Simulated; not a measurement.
# CuHO (triplet): correlated methods under varied settings

What do other methods and options give for CuHO (triplet) at this geometry, and how long do they take?

Program: an electronic-structure code, Gaussian basis. Level of theory: the settings change from run to run. These are calculated values, not measurements.

21 further runs of the same task are left out: 3 for a known fault of the program, 8 that didn't finish, 10 set aside as unsound or not needed.

### Step 1. What is computed

The geometry is a PBE0/def2-TZVP stationary point (not a proven minimum) of the parent state, kept for this charge and spin.

3 atoms, charge 0, spin multiplicity 3.

Atoms are counted from 1 here; the program's logs count them from 0.

Bond lengths: Cu1–O2 1.785 Å, O2–H3 0.961 Å. Angles: Cu1–O2–H3 109.0°.

Geometry (Å):

```
atom   x (Å)    y (Å)    z (Å)
 Cu1  0.0000   0.0147   0.3807
  O2  0.0000  -0.1073  -1.4002
  H3  0.0000   0.7785  -1.7740
```

### Step 2. NEVPT2(6,6)/STO-3G

File in.yaml:

```yaml
crystal:
  periodic: [false, false, false]
  atoms:
    - {symbol: Cu, position_ang: [0.000000, 0.014661, 0.380674]}
    - {symbol: O, position_ang: [0.000000, -0.107274, -1.400192]}
    - {symbol: H, position_ang: [0.000000, 0.778503, -1.774019]}
basis:
  gaussian: {orbitals: STO-3G}
magnetization: {spin_polarized: false, initial_magnetization: 2}
correlation: {method: sc_nevpt2, electrons: valence, active_space: {window: {electrons: 6, orbitals: 6}, states: [{multiplicity: 3, weights: [1, 1]}, {multiplicity: 5, weights: [1]}]}}
output: {forces: true}
```

Started as:

```sh
> dft run in.yaml --threads 1 --pin off --events-out ev --progress --plain --max-ram 2393MiB
```

Output (excerpt; [...] marks lines left out):

```text
Functional definition: HF
  name "HF"
  cite "Fock, Z. Phys. 61, 126 (1930) doi:10.1007/BF01340294"
  parent pbe
[...]
315 factors; integrals over basis functions are off by at most 1.2e-7 eV
[...]
mean field -46121.39356199 eV, -1694.9299511998 hartree, gradient 1.3e-6 eV, S^2 2.000000; 19 other end points of the search recorded, 0 dependent functions left out
reference -46121.39356199 eV, -1694.9299511998 hartree; 20, 18 occupied and 4, 6 virtual orbitals, 315 factors
state -46121.79354409 eV, -1694.9446502707 hartree
state -46121.65546294 eV, -1694.9395758823 hartree
state -46121.79354409 eV, -1694.9446502707 hartree; corrected -46123.78852000 eV, -1695.0179642832 hartree
state -46121.65546294 eV, -1694.9395758823 hartree; corrected -46123.64272836 eV, -1695.0126065392 hartree
state -46119.74085982 eV, -1694.8692155151 hartree
state -46119.74085982 eV, -1694.8692155151 hartree; corrected -46121.90930800 eV, -1694.9489045160 hartree
state -46121.87806129 eV, -1694.9477562205 hartree
state -46119.72069567 eV, -1694.8684744964 hartree
state -46121.87806129 eV, -1694.9477562205 hartree; corrected -46123.74757063 eV, -1695.0164594217 hartree
state -46119.72069567 eV, -1694.8684744964 hartree; corrected -46121.47681578 eV, -1694.9330107201 hartree
state -46120.19637049 eV, -1694.8859552237 hartree
state -46120.19637049 eV, -1694.8859552237 hartree; corrected -46121.91347623 eV, -1694.9490576955 hartree
state -46121.79354409 eV, -1694.9446502707 hartree; corrected -46123.78852000 eV, -1695.0179642832 hartree
state -46121.65546294 eV, -1694.9395758823 hartree; corrected -46123.64272836 eV, -1695.0126065392 hartree
state -46119.74085982 eV, -1694.8692155151 hartree; corrected -46121.90930800 eV, -1694.9489045160 hartree
[...]
WARN: the results are in doubt because close orbitals or states may skew the forces
Total energy: -46123.11351878 eV, -1694.9931584461 hartree
Atom 0 at     0.000000     0.014661     0.380674 Å, force    -0.000000    -0.458438    -2.425144 eV/Å
Atom 1 at     0.000000    -0.107274    -1.400192 Å, force     0.000000    -2.182818     4.127695 eV/Å
Atom 2 at     0.000000     0.778503    -1.774019 Å, force    -0.000000     2.641257    -1.702551 eV/Å
Dipole moment:    -0.071612     0.214856    -0.440242 e Å
In doubt: close orbitals or states may skew the forces
```

It took 16 s on 1 thread of Arm Neoverse V2, shared host.

From the report: 400 determinants; active occupations (of the averaged states) 1.81, 1.47, 1.33, 1.00, 0.36, 0.02. The program marks this result as in doubt; its last lines say why.

### Step 3. NEVPT2(10,7)/6-31G

File in.yaml:

```yaml
crystal:
  periodic: [false, false, false]
  atoms:
    - {symbol: Cu, position_ang: [0.000000, 0.014661, 0.380674]}
    - {symbol: O, position_ang: [0.000000, -0.107274, -1.400192]}
    - {symbol: H, position_ang: [0.000000, 0.778503, -1.774019]}
basis:
  gaussian: {orbitals: 6-31G}
magnetization: {spin_polarized: false, initial_magnetization: 2}
correlation: {method: sc_nevpt2, electrons: all, active_space: {window: {electrons: 10, orbitals: 7}}}
```

The command is unchanged.

Output (excerpt; [...] marks lines left out):

```text
Functional definition: HF
  name "HF"
  cite "Fock, Z. Phys. 61, 126 (1930) doi:10.1007/BF01340294"
  parent pbe
[...]
395 factors; integrals over basis functions are off by at most 4.0e-4 eV
[...]
mean field -46642.11111829 eV, -1714.0659684388 hartree, gradient 1.6e-6 eV, S^2 2.000000; 16 other end points of the search recorded, 0 dependent functions left out
reference -46642.11111829 eV, -1714.0659684388 hartree; 20, 18 occupied and 20, 22 virtual orbitals, 395 factors
state -46642.76863938 eV, -1714.0901318932 hartree
state -46642.76863938 eV, -1714.0901318932 hartree; corrected -46651.38948454 eV, -1714.4069421095 hartree
Total energy: -46651.38948454 eV, -1714.4069421095 hartree
```

Run time: 6 s. Hardware: 1 thread of Arm Neoverse V2, shared host.

From the report: 261 determinants; active occupations 2.00, 2.00, 2.00, 1.98, 1.00, 1.00, 0.02.

### Step 4. NEVPT2(2,3)/def2-SVP

File in.yaml:

```yaml
crystal:
  periodic: [false, false, false]
  atoms:
    - {symbol: Cu, position_ang: [0.000000, 0.014661, 0.380674]}
    - {symbol: O, position_ang: [0.000000, -0.107274, -1.400192]}
    - {symbol: H, position_ang: [0.000000, 0.778503, -1.774019]}
basis:
  gaussian: {orbitals: def2-SVP}
magnetization: {spin_polarized: false, initial_magnetization: 2}
correlation: {method: sc_nevpt2, electrons: outside_noble_gas, active_space: {window: {electrons: 2, orbitals: 3}}}
scf: {lower_state_search: off}
```

Same command.

Output (excerpt; [...] marks lines left out):

```text
Functional definition: HF
  name "HF"
  cite "Fock, Z. Phys. 61, 126 (1930) doi:10.1007/BF01340294"
  parent pbe
[...]
528 factors; integrals over basis functions are off by at most 7.4e-4 eV
[...]
mean field -46639.75352388 eV, -1713.9793284421 hartree, gradient 2.9e-6 eV, S^2 2.000000; 0 other end points of the search recorded, 0 dependent functions left out
reference -46639.75352388 eV, -1713.9793284421 hartree; 20, 18 occupied and 30, 32 virtual orbitals, 528 factors
state -46639.75352388 eV, -1713.9793284421 hartree
state -46639.75352388 eV, -1713.9793284421 hartree; corrected -46652.40620134 eV, -1714.4443057624 hartree
WARN: 1 active orbitals are nearly empty or full. The corrections depend on them more than the energy does, and are more stable in an active space without them
Total energy: -46652.40620134 eV, -1714.4443057624 hartree
Checks for a lower state left out: stability, starts, cluster_reference, orbital_swaps, neighbouring_geometries, increment
```

It took 0.84 s on 1 thread of Arm Neoverse V2, shared host.

From the report: 4 determinants; active occupations 1.00, 1.00, 0.00. The report marks this result as in doubt.

### Step 5. CASSCF(6,7)/6-31G

File in.yaml:

```yaml
crystal:
  periodic: [false, false, false]
  atoms:
    - {symbol: Cu, position_ang: [0.000000, 0.014661, 0.380674]}
    - {symbol: O, position_ang: [0.000000, -0.107274, -1.400192]}
    - {symbol: H, position_ang: [0.000000, 0.778503, -1.774019]}
basis:
  gaussian: {orbitals: 6-31G}
magnetization: {spin_polarized: false, initial_magnetization: 2}
correlation: {active_space: {window: {electrons: 6, orbitals: 7}}}
output: {forces: true}
```

Launched as before.

Output (excerpt; [...] marks lines left out):

```text
Functional definition: HF
  name "HF"
  cite "Fock, Z. Phys. 61, 126 (1930) doi:10.1007/BF01340294"
  parent pbe
[...]
395 factors; integrals over basis functions are off by at most 4.0e-4 eV
[...]
mean field -46642.11111829 eV, -1714.0659684388 hartree, gradient 2.0e-6 eV, S^2 2.000000; 16 other end points of the search recorded, 0 dependent functions left out
reference -46642.11111829 eV, -1714.0659684388 hartree; 20, 18 occupied and 20, 22 virtual orbitals, 395 factors
state -46643.62456363 eV, -1714.1215865291 hartree
[...]
Total energy: -46643.62456363 eV, -1714.1215865291 hartree
Atom 0 at     0.000000     0.014661     0.380674 Å, force     0.000000    -0.351295     1.285710 eV/Å
Atom 1 at     0.000000    -0.107274    -1.400192 Å, force     0.000000    -0.238870    -0.153365 eV/Å
Atom 2 at     0.000000     0.778503    -1.774019 Å, force    -0.000000     0.590165    -1.132344 eV/Å
Dipole moment:     0.000000     0.352583     0.408118 e Å
```

Run time: 17 s. Hardware: 1 thread of Arm Neoverse V2, shared host.

From the report: 1,225 determinants; active occupations 1.98, 1.97, 1.00, 1.00, 0.03, 0.02, 0.00.

### Step 6. CISD/6-31G

Changes to in.yaml since step 5:

```diff
@@ -9,3 +9,2 @@
 magnetization: {spin_polarized: false, initial_magnetization: 2}
-correlation: {active_space: {window: {electrons: 6, orbitals: 7}}}
-output: {forces: true}
+correlation: {active_space: {ras: {orbitals: [12, 2, 20], electrons: 26, max_holes: 2, max_particles: 2}, fixed_orbitals: true}}
```

Launched as before.

Output (excerpt; [...] marks lines left out):

```text
Functional definition: HF
  name "HF"
  cite "Fock, Z. Phys. 61, 126 (1930) doi:10.1007/BF01340294"
  parent pbe
[...]
395 factors; integrals over basis functions are off by at most 4.0e-4 eV
[...]
mean field -46642.11111829 eV, -1714.0659684388 hartree, gradient 1.6e-6 eV, S^2 2.000000; 16 other end points of the search recorded, 0 dependent functions left out
reference -46642.11111829 eV, -1714.0659684388 hartree; 20, 18 occupied and 20, 22 virtual orbitals, 395 factors
state -46650.47971574 eV, -1714.3735087226 hartree
Total energy: -46650.47971574 eV, -1714.3735087226 hartree
```

Wall time 18 s (1 thread of Arm Neoverse V2, shared host).

From the report: 249,346 determinants.

### Step 7. The runs in one table

 † marks a result that the program doubts.

```
                                        level         correlated  functions  energy (eV)    time
NEVPT2(6,6)/STO-3G (mean of several states) †            valence         24  -46123.1135    16 s
                           NEVPT2(10,7)/6-31G                all         40  -46651.3895     6 s
                       NEVPT2(2,3)/def2-SVP †  outside noble gas         50  -46652.4062  0.84 s
                            CASSCF(6,7)/6-31G                            40  -46643.6246    17 s
                                   CISD/6-31G            valence         40  -46650.4797    18 s
```

### Step 8. Outcome

| quantity | value |
| --- | --- |
| runs | 5 |
| quickest | NEVPT2(2,3)/def2-SVP †, 0.84 s |
| slowest | CISD/6-31G, 18 s |

What this shows: Total energies in different bases, with other cores or another treatment of relativity can't be set against each other. CISD/6-31G took 21 times as long as NEVPT2(2,3)/def2-SVP †; the jobs differ in more than the method.
